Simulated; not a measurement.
# Sb: response to strain

Aim: deform Sb (equal xx and yy strain of -1 %) and compute stress, forces and field gradients with LAPW, PAW and all-electron datasets made for the crystal.

Computed with an electronic-structure code (DFT PBEsol, scalar-relativistic, unless a step's input says otherwise).

### 1 The structure to begin with

It takes space group Pm-3m (No. 221, cubic). Conventional cell: a = 3.160 Å, b = 3.160 Å, c = 3.160 Å, α = 90.00°, β = 90.00°, γ = 90.00°. Sb (site symmetry m-3m) is surrounded by 6 Sb at 3.16 Å.

Coordinates:

```xyz
1
Lattice="3.1600 0.0000 0.0000 0.0000 3.1600 0.0000 0.0000 0.0000 3.1600" Properties=species:S:1:pos:R:3 pbc="T T T"
Sb    0.0000    0.0000    0.0000
```

### 2 The deformed structure

Space group Pm-3m before, P4/mmm after.

### 3 Full-potential LAPW

File input.yaml:

```yaml
crystal:
  lattice:
    - [3.1284, 0.0, 0.0]
    - [0.0, 3.1284, 0.0]
    - [0.0, 0.0, 3.16]
  atoms:
    - { symbol: Sb, position: [0.0, 0.0, 0.0] }
kpoints:
  mp_grid: { grid: [13, 13, 13] }
  band_path:
    path:
      - [0.0, 0.0, 0.0]
      - [0.0, 0.5, 0.0]
      - [0.5, 0.5, 0.0]
      - [0.0, 0.0, 0.0]
      - [0.0, 0.0, 0.5]
      - [0.0, 0.5, 0.5]
      - [0.5, 0.5, 0.5]
      - [0.0, 0.0, 0.5]
      - [0.0, 0.5, 0.0]
    npoints: 5
scf:
  occupations: { method: fermi_dirac, width: 0.05 }
hamiltonian:
  xc: pbesol
  pseudopotentials: { kind: all_electron, lapw: { basis_error: 0.001 } }
output:
  forces: true
  stress: true
  eigenvalues: true
```

Launch:

```console
dft run input.yaml --threads 1 --pin off --max-ram 3072MiB --backend cpu --events-out ev --progress --plain --runs-dir out
```

Log, shortened:

```text
LAPW: plane waves up to 7.051 Å⁻¹, error target 1.0e-3 eV per atom; small_component_spin mean_spin; Sb in spheres of 1.564 Å, 23 of its electrons in bands, Dirac shells []
[...]
Pseudopotentials: kind: all_electron
Pseudopotential: Sb, LAPW, valence charge 23, Koelling and Harmon's equation, gaussian nucleus
Functional definition: PBEsol
[...]
Crystal: 1 atoms, lattice volume = 30.927 Å³
Basis set: ecut = 189.42498566515795 eV, 179 PW (Γ), exchange–correlation at level 2
Bands: 16, of which v1, the nominal top of the filled ones, is band 12 counted from 1 (11 counted from 0)
Symmetry: 16 space group operations
Space group: P4/mmm (ITA 123), of the structure as read, at distance tolerance 3.1e-5 Å
k-points: 196 of 2197
[...]
SCF iter   1: F=—  HF=-176291.772362 eV  |F-HF|=—  |Δ(HF+E_count)|=         —  Δρ=8.45e-3  dr2=1.47e-2  ethr=6.38e-5  ⟨swp⟩=3.2  Hψ=21930  notcnv=0
[...]
SCF iter   6: F=-176291.768507 eV  HF=-176291.768507 eV  |F-HF|=1.11e-9  |Δ(HF+E_count)|=   3.96e-7  Δρ=1.22e-6  dr2=3.85e-10  ethr=8.15e-10  ⟨swp⟩=3.0  Hψ=9211  notcnv=0
[...]
NSCF: frozen V_eff on 41 k-points
SCF converged after 6 iterations
Free energy (F): -176291.768507 eV
[...]
E sigma→0 (E₀):  -176291.767059 eV
Entropy (-TS):   -0.002897 eV (-2.897 meV/atom)
Fermi energy:    11.904641 eV
[...]
--- Forces (eV/Å), atoms counted from 1 ---
  atom   1  Sb     0.00000000     0.00000000     0.00000000
[...]
--- Stress (GPa, compression-positive) ---
       -3.558563       0.000000       0.000000
        0.000000      -3.558563       0.000000
        0.000000       0.000000      -5.018854
  P = ⅓ Tr σ = -4.0453 GPa (-40.453 kbar)
--- Band table (eV; the first three rows and the last of 196) ---
  k-point 0: bands = ["-132.1778", "-85.2006", "-85.2004", "-85.2004", "-17.2170", "-17.2082", "-17.0563", "-17.0563", "-17.0548", "-0.2790", "14.8372", "15.1078", "15.1078", "18.8524", "19.0134", "19.7930"]
[...]
```

Run time: 16 s. Hardware: 1 thread of Arm Neoverse V1, shared host; peak memory 0.34 GiB.

Result: pressure -4.05 GPa; no gap.

### 4 Frozen-core PAW

File input.yaml:

```yaml
crystal:
  lattice:
    - [3.1284, 0.0, 0.0]
    - [0.0, 3.1284, 0.0]
    - [0.0, 0.0, 3.16]
  atoms:
    - { symbol: Sb, position: [0.0, 0.0, 0.0] }
kpoints:
  mp_grid: { grid: [13, 13, 13] }
scf:
  occupations: { method: fermi_dirac, width: 0.05 }
hamiltonian:
  xc: pbesol
  pseudopotentials: { kind: paw }
output:
  forces: true
  stress: true
  eigenvalues: true
  efg: { contact_densities: true }
  write_density: true
  write_potential: true
  elf: true
  volumetric_format: npy
```

Launch:

```console
dft run input.yaml --threads 1 --pin off --max-ram 3072MiB --backend cpu --events-out ev --progress --plain --runs-dir out
```

Log:

```text
Sb: output.efg is read without spin–orbit coupling, which moves field gradients at and beside such atoms by some per cent and up to a factor of two; PAW files take it under magnetization.noncollinear and magnetization.spin_orbit
Engine: dft
Pseudopotentials: kind: paw
Pseudopotential: Sb, paw, valence charge 15, recommended cutoff 420 eV (normal)
[... 1 set-up line as earlier in the session ...]
  exchange = pbesol_x
  correlation = pbesol_c
Crystal: 1 atoms, lattice volume = 30.927 Å³
Basis set: ecut = 420 eV, 619 PW (Γ), exchange–correlation on 48×48×48 points (8 copies of the dense FFT grid, shifted against one another)
Bands: 12, of which v1, the nominal top of the filled ones, is band 8 counted from 1 (7 counted from 0)
[... 2 set-up lines as earlier in the session ...]
k-points: 196 of 2197
Non-local potential: Sb, projectors of the file, l = 0: 2, l = 1: 2, l = 2: 2, l = 3: 2
PAW form: soft (Blöchl's): semilocal exchange-correlation on the pseudo side does not see the compensation charge
PAW frozen core: Sb, regenerated for the run's functional, and the local potential with it (the file was generated under x = pbe(κ = 0.804, μ = 0.2195149727645171), c = pbe(β = 0.06672455060314922))
PAW one-centre angular grid: Sb, 590 points (default); XC on 64 Gauss nodes
Initial density: superposition of atomic densities (neutral atoms: chi_scale 0, normalization atom), corrected by the library's trained network
Initial wavefunctions: pseudopotential atomic-orbital guess
Functional: x = pbesol(κ = 0.804, μ = 0.12345679012345678), c = pbesol(β = 0.046)
SCF iter   1: F=—  HF=-6408.042426 eV  |F-HF|=—  |Δ(HF+E_count)|=         —  Δρ=2.25e-3  dr2=9.96e-4  ethr=1.77e-3  ⟨swp⟩=5.8  Hψ=13849  notcnv=0
preconditioner: auto → none  [metal: Δε(μ)=0.041 eV  Ē_g=11.966 eV  σ=0.050 eV  W_gap=0.20  n_scr=6 (ndim 8)  ℏωp=14.9 eV  f_vac=0.002  D(μ)=0.35/eV (n_scr^D=0)  sad-step TF]
SCF iter   2: F=—  HF=-6408.040989 eV  |F-HF|=—  |Δ(HF+E_count)|=   1.44e-3  Δρ=1.17e-3  dr2=3.25e-4  ethr=6.64e-6  ⟨swp⟩=2.5  Hψ=5068  notcnv=0  defer=3
SCF iter   3: F=—  HF=-6408.040889 eV  |F-HF|=—  |Δ(HF+E_count)|=   9.98e-5  Δρ=1.84e-4  dr2=7.32e-6  ethr=2.17e-6  ⟨swp⟩=2.0  Hψ=3760  notcnv=0  defer=3
SCF iter   4: F=—  HF=-6408.040886 eV  |F-HF|=—  |Δ(HF+E_count)|=   3.55e-6  Δρ=7.85e-5  dr2=1.32e-6  ethr=4.88e-8  ⟨swp⟩=2.0  Hψ=3754  notcnv=0  defer=3
iter 5 did not close the SCF: its close was put off for the readings that it lacked (scf_convergence_deferred on its scf_iter line)
SCF iter   5: F=-6408.040885 eV  HF=-6408.040885 eV  |F-HF|=7.04e-8  |Δ(HF+E_count)|=   5.44e-7  Δρ=1.86e-5  dr2=7.97e-8  ethr=8.79e-9  ⟨swp⟩=2.8  Hψ=4037  notcnv=0  defer=3
SCF iter   6: F=-6408.040885 eV  HF=-6408.040885 eV  |F-HF|=1.27e-9  |Δ(HF+E_count)|=   3.56e-8  Δρ=2.55e-6  dr2=1.40e-9  ethr=5.31e-10  ⟨swp⟩=7.8  Hψ=15787  notcnv=0
SCF 1 converged in 6 iterations: F = -6408.040885 eV  dr2 = 1.40e-9
SCF converged after 6 iterations
Free energy (F): -6408.040885 eV
Harris-Foulkes:  -6408.040885 eV  (|F-HF|=1.27e-9)
Internal energy: -6408.037987 eV  (E = F + TS)
E sigma→0 (E₀):  -6408.039436 eV
Entropy (-TS):   -0.002898 eV (-2.898 meV/atom)
Fermi energy:    9.327800 eV
--- Per-component energies (eV) ---
  E_band       = -175.780807
  E_kinetic    = 206.389275
  E_local      = -1599.372237  (includes V_loc(G=0)·N_el)
  E_nonlocal   = 363.777249
  E_hartree    = 721.520439
  E_xc         = -137.085141
  E_vxc        = -96.087122  (∫ρ·V_xc dr)
  E_paw        = -4499.343045  (= ΣΔE_a)
  E_vpaw       = -493.530752  (= ΣTr[D̂ρ^β])
  E_aug_tail   = -0.000002  (compensation charges beyond the density's cutoff)
  E_ewald      = -1464.256382
  E_core_change = 0.331857  (= ΣΔE_core)
  E_smearing   = -0.002898  (= −TS)
  E_closure    = 0.000000  (closes the sum)
  Σ components = -6408.040885   (vs F -6408.040885, Δ=0.00e0)
--- Forces (eV/Å), atoms counted from 1 ---
  atom   1  Sb    -0.00000000    -0.00000000     0.00000000
  max |Σ_I F_I| component: 3.45e-31 eV/Å
--- Stress (GPa, compression-positive) ---
       -3.572753       0.000000       0.000000
        0.000000      -3.572753       0.000000
        0.000000       0.000000      -5.031684
  P = ⅓ Tr σ = -4.0591 GPa (-40.591 kbar)
--- PAW observables at the nuclei: V_zz in 10²¹ V/m², potentials from the cell's mean, atoms counted from 1 ---
  atom   1  Sb V_zz =    +0.422390   η = 0.0000   by run symmetry: allowed
            electrostatic potential = -8409.050771 V   contact ρ = 1348197.195745 e/Å³
--- Band table (eV; the first three rows and the last of 196) ---
  k-point 0: bands = ["-19.7947", "-19.7858", "-19.6341", "-19.6341", "-19.6327", "-2.8561", "12.2623", "12.5329", "12.5329", "16.2705", "16.4312", "17.2059"]
  k-point 1: bands = ["-19.7944", "-19.7784", "-19.6362", "-19.6362", "-19.6325", "-2.7754", "11.2680", "12.6113", "12.6113", "16.5009", "16.9257", "17.7659"]
  k-point 2: bands = ["-19.7935", "-19.7577", "-19.6421", "-19.6421", "-19.6321", "-2.5362", "9.4993", "12.8391", "12.8391", "16.7088", "17.2762", "19.8366"]
  k-point 195: bands = ["-19.7177", "-19.7140", "-19.7140", "-19.5728", "-19.5682", "4.2204", "7.7069", "7.7715", "7.9297", "14.0921", "14.2925", "14.3367"]
```

It took 8.6 s on 1 thread of Arm Neoverse V1, shared host; peak memory 0.38 GiB.

In short: pressure -4.06 GPa; no gap; Vzz Sb 0.42 (η = 0.00) (10²¹ V/m²).

Density in a lattice plane of the grid's cell (edges 3.13 and 3.16 Å, at 0.000 of the third edge), which holds Sb.

Values in e/Å³, 12 rows by 12 columns:
```
15.26 10.26  3.79  1.00  0.46  0.27  0.22  0.27  0.46  1.00  3.79 10.26
 5.29  3.73  1.65  0.64  0.34  0.22  0.18  0.22  0.34  0.64  1.65  3.73
 1.17  0.97  0.63  0.37  0.23  0.16  0.13  0.16  0.23  0.37  0.63  0.97
 0.50  0.45  0.34  0.23  0.15  0.11  0.09  0.11  0.15  0.23  0.34  0.45
 0.29  0.26  0.21  0.15  0.11  0.08  0.07  0.08  0.11  0.15  0.21  0.26
 0.23  0.21  0.17  0.13  0.09  0.07  0.06  0.07  0.09  0.13  0.17  0.21
 0.29  0.26  0.21  0.15  0.11  0.08  0.07  0.08  0.11  0.15  0.21  0.26
 0.50  0.45  0.34  0.23  0.15  0.11  0.09  0.11  0.15  0.23  0.34  0.45
 1.17  0.97  0.63  0.37  0.23  0.16  0.13  0.16  0.23  0.37  0.63  0.97
 5.29  3.73  1.65  0.64  0.34  0.22  0.18  0.22  0.34  0.64  1.65  3.73
15.26 10.26  3.79  1.00  0.46  0.27  0.22  0.27  0.46  1.00  3.79 10.26
23.08 15.36  5.42  1.22  0.52  0.30  0.24  0.30  0.52  1.22  5.42 15.36
```
Columns run along the first of these edges and rows up along the second, over one cell in 12 and 12 even steps from the bottom left corner. Atoms in the plane (fractional): Sb at (0.00, 0.00).

ELF in the same plane.

Values, 12 rows by 12 columns:
```
0.00 0.02 0.14 0.34 0.42 0.52 0.52 0.52 0.42 0.34 0.14 0.02
0.09 0.15 0.27 0.37 0.44 0.49 0.45 0.49 0.44 0.37 0.27 0.15
0.32 0.34 0.37 0.41 0.46 0.41 0.34 0.41 0.46 0.41 0.37 0.34
0.42 0.43 0.45 0.46 0.40 0.28 0.22 0.28 0.40 0.46 0.45 0.43
0.53 0.52 0.49 0.41 0.28 0.17 0.12 0.17 0.28 0.41 0.49 0.52
0.54 0.51 0.44 0.34 0.21 0.12 0.09 0.12 0.21 0.34 0.44 0.51
0.53 0.52 0.49 0.41 0.28 0.17 0.12 0.17 0.28 0.41 0.49 0.52
0.42 0.43 0.45 0.46 0.40 0.28 0.22 0.28 0.40 0.46 0.45 0.43
0.32 0.34 0.37 0.41 0.46 0.41 0.34 0.41 0.46 0.41 0.37 0.34
0.09 0.15 0.27 0.37 0.44 0.49 0.45 0.49 0.44 0.37 0.27 0.15
0.00 0.02 0.14 0.34 0.42 0.52 0.52 0.52 0.42 0.34 0.14 0.02
0.00 0.00 0.09 0.31 0.42 0.52 0.54 0.52 0.42 0.31 0.09 0.00
```
Columns run along the first of these edges and rows up along the second, over one cell in 12 and 12 even steps from the bottom left corner. Atoms in the plane (fractional): Sb at (0.00, 0.00).

Both are smooth fields of the valence electrons: close to the nuclei they are not physical.

Outside the cores ELF peaks at 0.55 on the Sb–Sb line, 1.4 Å from Sb.

### 5 All-electron PAW on datasets made for the crystal

input.yaml, as its differences from that of step 4:

```diff
@@ -13,3 +13,3 @@
   xc: pbesol
-  pseudopotentials: { kind: paw }
+  pseudopotentials: { kind: all_electron, datasets: crystal }
 output:
@@ -19,5 +19 @@
   efg: { contact_densities: true }
-  write_density: true
-  write_potential: true
-  elf: true
-  volumetric_format: npy
```

Launch:

```console
dft run input.yaml --threads 1 --pin off --max-ram 3072MiB --backend cpu --events-out ev --progress --plain --runs-dir out
```

Log, shortened:

```text
[...]
Sb: output.efg is read without spin–orbit coupling, which moves field gradients at and beside such atoms by some per cent and up to a factor of two; PAW files take it under magnetization.noncollinear and magnetization.spin_orbit
[...]
[... 1 set-up line as earlier in the session ...]
Pseudopotential: Sb, paw, valence charge 15, recommended cutoff 140 eV (normal), Koelling and Harmon's equation, gaussian nucleus
[... 1 set-up line as earlier in the session ...]
[...]
Crystal: 1 atoms, lattice volume = 30.927 Å³
Basis set: ecut = 140 eV, 123 PW (Γ), exchange–correlation on 30×30×30 points (8 copies of the dense FFT grid, shifted against one another)
Bands: 7, of which v1, the nominal top of the filled ones, is band 3 counted from 1 (2 counted from 0)
[... 2 set-up lines as earlier in the session ...]
k-points: 196 of 2197
[...]
Fermi energy:    11.904704 eV
[...]
  The terms above E_closure are by the made datasets' own strengths, without shells solved beside the bands.
--- Forces (eV/Å), atoms counted from 1 ---
  atom   1  Sb    -0.00000000    -0.00000000     0.00000000
[...]
--- Stress (GPa, compression-positive) ---
       -3.560747       0.000000       0.000000
        0.000000      -3.560747       0.000000
        0.000000       0.000000      -5.021014
  P = ⅓ Tr σ = -4.0475 GPa (-40.475 kbar)
  It holds what live shells' own plane waves past their cutoff add
--- PAW observables at the nuclei: V_zz in 10²¹ V/m², potentials from the cell's mean, atoms counted from 1 ---
  atom   1  Sb V_zz =    +0.440765   η = 0.0000   by run symmetry: allowed
            electrostatic potential = -8407.105262 V   contact ρ = 1348069.219384 e/Å³
--- Band table (eV; the first three rows and the last of 196) ---
  k-point 0: bands = ["-0.2790", "14.8373", "15.1079", "15.1079", "18.8524"]
[...]
```

Run time: 6.8 s. Hardware: 1 thread of Arm Neoverse V1, shared host; peak memory 0.35 GiB.

Result: pressure -4.05 GPa; no gap; Vzz Sb 0.44 (η = 0.00) (10²¹ V/m²).

### 6 Side by side

Stress (GPa, compression positive):

```
          method     xx     yy     zz    yz    xz    xy
            LAPW  -3.56  -3.56  -5.02  0.00  0.00  0.00
             PAW  -3.57  -3.57  -5.03  0.00  0.00  0.00
crystal datasets  -3.56  -3.56  -5.02  0.00  0.00  0.00
```

| method | pressure (GPa) | Vzz Sb (10²¹ V/m²) | SCF cycles, all passes |
| --- | --- | --- | --- |
| LAPW | -4.05 | – | 6 |
| PAW | -4.06 | 0.42 | 6 |
| crystal datasets | -4.05 | 0.44 | 6 |

### 7 Summary of results

| quantity | value |
| --- | --- |
| pressure | LAPW -4.05, PAW -4.06, crystal datasets -4.05 GPa |
| largest shear or deviatoric stress (LAPW) | 0.97 GPa |

The largest part of the stress beyond the pressure is 0.97 GPa in size, in the zz component. No run of the undeformed cell stands beside it, so the pressure holds what the given cell had before the change. PAW: stress within 0.01 GPa of LAPW. Crystal datasets: stress within 0.01 GPa of LAPW. Spin-orbit coupling is left out, though the cell holds Sb; in elements this heavy it can shift bands and gaps by tenths of an eV.
